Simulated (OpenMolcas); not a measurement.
# Re⁶⁺ among point charges: CASSCF and CASPT2 levels and susceptibility

How does a field of 6 point charges split the states of Re⁶⁺, and what χT follows?

Method: state-averaged CASSCF and CASPT2, spin-orbit coupling by RASSI with atomic mean-field integrals. Code: OpenMolcas 26.06.

## 1. What is computed

```
Species                           : Re⁶⁺ (rhenium, Z = 75, 69 electrons)
Basis                             : ANO-RCC-VDZP [7s6p4d2f1g], 68 functions
Scalar Hamiltonian                : DKH2, point nucleus
Inactive shells                   : 1s 2s 2p 3s 3p 3d 4s 4p 4d 4f 5s 5p
Active space                      : 1 electron in 5 orbitals (5d)
Some configurations of this space : 5d
Orbitals                          : optimised for each spin and parity, averaged over all roots
```

Outer shells as boxes (Hund's rule):

5d
```
5d [↑ ][  ][  ][  ][  ]
```

The ion sits among 6 point charges of -1.7 e arranged as a trigonal prism (D3h), 1.96 Å from the ion, with a polar angle of 43.7° against the regular 49.1°.

Each step is its own input file, run in one work folder so that later steps find the files of earlier ones. Labels, J, g values, rates, χT and fits are worked out afterwards by a script from the matrices that RASSI stores.

## 2. GATEWAY and SEWARD: basis and integrals

a.inp reads:

```
&GATEWAY
Coord
1

Re 0.0 0.0 0.0
Basis=ANO-RCC-VDZP
Group=NoSym
NoMove
AngMom=0.0 0.0 0.0
AMFI
XField
6 Angstrom 0
1.354105 0.000000 1.417039 -1.700000
-0.677052 1.172689 1.417039 -1.700000
-0.677052 -1.172689 1.417039 -1.700000
1.354105 0.000000 -1.417039 -1.700000
-0.677052 1.172689 -1.417039 -1.700000
-0.677052 -1.172689 -1.417039 -1.700000
&SEWARD
```

Started as:

```console
$ OMP_NUM_THREADS=1 MOLCAS_MEM=1689 MOLCAS_PROJECT=a pymolcas a.inp > a.log
```

Output:

```text
Basis set label: RE.ANO-RCC...7S6P4D2F1G.

      Electronic valence basis set:
      ------------------
      Associated Effective Charge  75.000000 au
      Associated Actual Charge     75.000000 au
      Nuclear Model: Point charge

      Shell  nPrim  nBasis  Cartesian Spherical Contaminant
         s      24       7        X
         p      21       6        X
         d      15       4                 X
         f      11       2                 X
         g       4       1                 X
                  Relativistic Douglas-Kroll-Hess integrals:
                    - DKH order of Hamiltonian: 2
                    - DKH order of Properties : 0
                  Atomic mean-field integrals
```

## 3. Reference wave functions, doublets, 5 roots

a.inp reads:

```
&RASSCF
FileOrb=start.orb
Symmetry=1
Spin=2
nActEl=1 0 0
Inactive=34
Ras2=5
CIRoot=5 5 1
SDav=5
CIMx=300
Iter=120 100
PrWF=0.3
OrbListing=Nothing
MaxOrb=0
>>> COPY $Project.JobIph JOB001
```

Started as:

```console
$ OMP_NUM_THREADS=1 MOLCAS_MEM=1689 MOLCAS_PROJECT=a pymolcas a.inp > a.log
```

start.orb holds the contracted functions of the basis, ordered by shell, or the orbitals of the step before.

Output, shortened:

```text
[...]
      Number of active orbitals                  5
[...]
      Spin quantum number                      0.5
[...]
      Active orbitals                            5
[...]
      Number of CSFs                             5
      Number of root(s) required                 5
[...]
      Convergence after  9 iterations
[...]
      Natural orbitals and occupation numbers for root  1
      sym 1:   1.000000   0.000000   0.000000   0.000000   0.000000
      Natural orbitals and occupation numbers for root  2
      sym 1:  -0.000000   0.000000   0.000000   0.000000   1.000000
      Natural orbitals and occupation numbers for root  3
      sym 1:   0.000000   0.000000   1.000000   0.000000  -0.000000
::    RASSCF root number  1 Total energy: -16685.52699457
::    RASSCF root number  2 Total energy: -16685.52699457
::    RASSCF root number  3 Total energy: -16685.47107072
::    RASSCF root number  4 Total energy: -16685.45360590
::    RASSCF root number  5 Total energy: -16685.45360585
```

## 4. RASSI: spin-orbit coupling between the states

a.inp reads:

```
&RASSI
NrOfJobIphs=1 5
1 2 3 4 5
IphNames
JOB001
EJob
SpinOrbit
DIPRint=1.0
SOCoupling=1000.0
Subsets=2
Property=9
'ANGMOM' 1 'ANGMOM' 2 'ANGMOM' 3 'MLTPL  1' 1 'MLTPL  1' 2 'MLTPL  1' 3
'AMFI' 1 'AMFI' 2 'AMFI' 3
SOProperty=3
'ANGMOM' 1 'ANGMOM' 2 'ANGMOM' 3
```

Started as:

```console
$ OMP_NUM_THREADS=1 MOLCAS_MEM=1689 MOLCAS_PROJECT=a pymolcas a.inp > a.log
```

Output, shortened:

```text
SPIN-FREE ENERGIES:
  (Shifted by EMIN (a.u.) =     -16685.5269945697)
 SF State       Relative EMIN(au)   Rel lowest level(eV)    D:o, cm**(-1)      L_eff
     1             0.0000000000        0.0000000000              0.0000         2.0
     2             0.0000000042        0.0000001140              0.0009         2.0
     3             0.0559238462        1.5217653799          12273.8655         2.0
     4             0.0733886677        1.9970073822          16106.9508         2.0
     5             0.0733887188        1.9970087722          16106.9620         2.0
     Dipole printing threshold changed to   1.00000000E+00
[...]
Eigenvalues of complex Hamiltonian:
   -----------------------------------
  (Shifted by EMIN (a.u.) =     -16685.5269945697)
 SO State       Relative EMIN(au)   Rel lowest level(eV)    D:o, cm**(-1)     J-value
     1            -0.0259351050        0.0000000000              0.0000         0.9
     2            -0.0259351050        0.0000000000              0.0000         0.9
     3             0.0214574166        1.2896162106          10401.4562         1.2
     4             0.0214574166        1.2896162106          10401.4562         1.2
     5             0.0314421557        1.5613148045          12592.8532         1.4
     6             0.0314421557        1.5613148045          12592.8532         1.4
     7             0.0863433830        3.0552533052          24642.2798         2.4
     8             0.0863433830        3.0552533052          24642.2798         2.4
     9             0.0893933866        3.1382481303          25311.6782         2.0
    10             0.0893933866        3.1382481303          25311.6782         2.0
Weights of the five most important spin-orbit-free states for each spin-orbit state.
[...]
```

These steps took 2.3 s in all on 1 thread of Intel Xeon Platinum 8488C (Sapphire Rapids), shared host.

States without spin-orbit coupling:

| state | degeneracy | E (cm-1) | free-ion L (%) |
| --- | --- | --- | --- |
| 2E | 2 | 0 | D (100) |
| 2A1 | 1 | 12274 | D (100) |
| 2E | 2 | 16107 | D (100) |

With spin-orbit coupling:

```csv
E (cm-1),Degeneracy,Label,2S+1,g
0.0,2,E3/2,2,0.00 0.00 2.07
10401,2,E1/2,2,0.00 0.00 5.99
12593,2,E1/2,2,1.11 1.30 1.30
24642,2,E1/2,2,0.89 3.30 3.30
25312,2,E3/2,2,0.00 0.00 3.92
```

Labels of spin-orbit levels are those of the rotation subgroup (D3 for D3h). Principal g values are given for doublets only; a zero marks a field direction without first-order Zeeman splitting.

Powder χT (cm³ K/mol): 0.13 at 2 K, 0.13 at 5 K, 0.13 at 10 K, 0.13 at 20 K, 0.14 at 50 K, 0.14 at 100 K, 0.14 at 150 K, 0.14 at 200 K, 0.14 at 250 K, 0.14 at 300 K.

Orbitals of the lowest block (energies include the constant potential of the surroundings):

```
shell     space  energy (hartree)  mean occupation  ⟨r²⟩ (bohr²)
   1s  inactive        -2643.0329            2.000      0.000416
   2s  inactive         -463.9446            2.000       0.00679
   2p  inactive         -406.5927            6.000       0.00563
   3s  inactive         -109.8426            2.000        0.0443
   3p  inactive          -92.5163            6.000        0.0450
   3d  inactive          -72.0115           10.000        0.0377
   4s  inactive          -24.2531            2.000         0.220
   4p  inactive          -18.4364            6.000         0.248
   4d  inactive          -10.8233           10.000         0.290
   4f  inactive           -2.3512           14.000         0.398
   5s  inactive           -3.7534            2.000          1.20
   5p  inactive           -2.0877            6.000          1.53
   5d      RAS2                              1.000          2.57
```

## 5. CASPT2: IPEA 0.25, imaginary shift 0.1 (closed shells correlated: 4f 5s 5p)

a.inp reads:

```
>>> COPY JOB001 $Project.JobIph
&CASPT2
Multistate=5 1 2 3 4 5
NoMult
Frozen=23
IPEA=0.25
Imaginary=0.1
MaxIter=60
WThr=0.0 0.3 0.05
PrWF=0.5
NoMix
```

Output:

```text
Orbital specifications:
      -----------------------

      Symmetry species                           1
                                                 a
      Frozen orbitals                           23
      Inactive orbitals                         11
      Active orbitals                            5
      Secondary orbitals                        29
      Deleted orbitals                           0
      Number of basis functions                 68
Type of calculation                        SS-CASPT2
      Fock operator                              state-specific
      IPEA shift                                 0.25
      Real shift                                 0.00
      Imaginary shift                            0.10
      The input orbitals will be transformed to quasi-canonical
Reference energy:      -16685.5269945697
      E2 (Non-variational):      -0.6811923917
      Shift correction:          -0.0000790740
      E2 (Variational):          -0.6812714658
      Total energy:          -16686.2082660354
      Residual norm:              0.0000000876
      Reference weight:           0.93990
      Contributions to the CASPT2 correlation energy
      Active & Virtual Only:          0.0000000000
      One Inactive Excited:          -0.0454274356
      Two Inactive Excited:          -0.6357649562
Reference energy:      -16685.5269945655
      E2 (Non-variational):      -0.6815872098
      Shift correction:          -0.0000794788
      E2 (Variational):          -0.6816666886
      Total energy:          -16686.2086612541
      Residual norm:              0.0000000895
      Reference weight:           0.93978
      Contributions to the CASPT2 correlation energy
      Active & Virtual Only:          0.0000000000
      One Inactive Excited:          -0.0458127437
      Two Inactive Excited:          -0.6357744662
::    CASPT2 Root  1     Total energy: -16686.20826604
::    CASPT2 Root  2     Total energy: -16686.20866125
::    CASPT2 Root  3     Total energy: -16686.15332749
::    CASPT2 Root  4     Total energy: -16686.13534393
::    CASPT2 Root  5     Total energy: -16686.13534374
```

Time for this run: 1.6 s (1 thread of Intel Xeon Platinum 8488C (Sapphire Rapids), shared host).

SS-CASPT2: lowest energy less the reference's lowest, -0.6815 hartree; reference weights 0.940.

Spin-free states, with their symmetry labels:

| state | degeneracy | E (cm-1) | free-ion L (%) |
| --- | --- | --- | --- |
| 2E | 2 | 0 | D (100) |
| 2A1 | 1 | 12101 | D (100) |
| 2E | 2 | 16048 | D (100) |

With spin-orbit coupling:

```json
{"E (cm-1)": "0", "Degeneracy": "2", "Label": "E3/2", "2S+1": "2", "g": "0.00 0.00 2.07"}
{"E (cm-1)": "10400", "Degeneracy": "2", "Label": "E1/2", "2S+1": "2", "g": "0.00 0.00 5.99"}
{"E (cm-1)": "12470", "Degeneracy": "2", "Label": "E1/2", "2S+1": "2", "g": "1.12 1.29 1.29"}
{"E (cm-1)": "24540", "Degeneracy": "2", "Label": "E1/2", "2S+1": "2", "g": "0.88 3.29 3.29"}
{"E (cm-1)": "25260", "Degeneracy": "2", "Label": "E3/2", "2S+1": "2", "g": "0.00 0.00 3.92"}
```

Powder χT (cm³ K/mol): 0.13 at 2 K, 0.13 at 5 K, 0.13 at 10 K, 0.13 at 20 K, 0.14 at 50 K, 0.14 at 100 K, 0.14 at 150 K, 0.14 at 200 K, 0.14 at 250 K, 0.14 at 300 K.

## 6. The methods side by side

A. CASSCF
B. SS-CASPT2, IPEA 0.25, imaginary shift 0.1 (closed shells correlated: 4f 5s 5p)

| method | ground state | first state of that spin (cm-1) | first gap with spin-orbit (cm-1) | χT at 300 K |
| --- | --- | --- | --- | --- |
| A | 2E | 2A1 12270 | 10401.5 | 0.14 |
| B | 2E | 2A1 12100 | 10403.8 | 0.14 |

## 7. What came out

| quantity | value |
| --- | --- |
| method | SS-CASPT2, IPEA 0.25, imaginary shift 0.1 (closed shells correlated: 4f 5s 5p) |
| spin-free ground state | 2E, 2-fold in its orbital part |
| first state of the same spin within the active space | 2A1 at 12100 cm⁻¹ |
| lowest level | 2-fold E3/2, g = 0.00, 0.00, 2.07 |
| next level | 10403.8 cm⁻¹ |
| χT at 300 K | 0.14 cm³ K/mol |
| effective moment at 300 K | 1.08 μB |

Cost by method:

```
                                                 method  time of its own steps  time with the reference
                                              A. CASSCF                  2.3 s                    2.3 s
B. SS-CASPT2, IPEA 0.25, imaginary shift 0.1, +4f 5s 5p                  1.6 s                    3.9 s
```

Times are of one thread on a shared host.

What this shows: The spin-free ground state (2E) comes to 100 % from free-ion D terms and keeps the highest spin of the shell. χT at 300 K is 0.14, against 0.38 cm³ K/mol for the spin alone, so orbital moment lowers it. CASPT2 does not keep the components of a term degenerate, and the means are used. The field of point charges can differ much from that of real complexes. Point charges carry no covalency, so the field is a model and not that of real ligands.
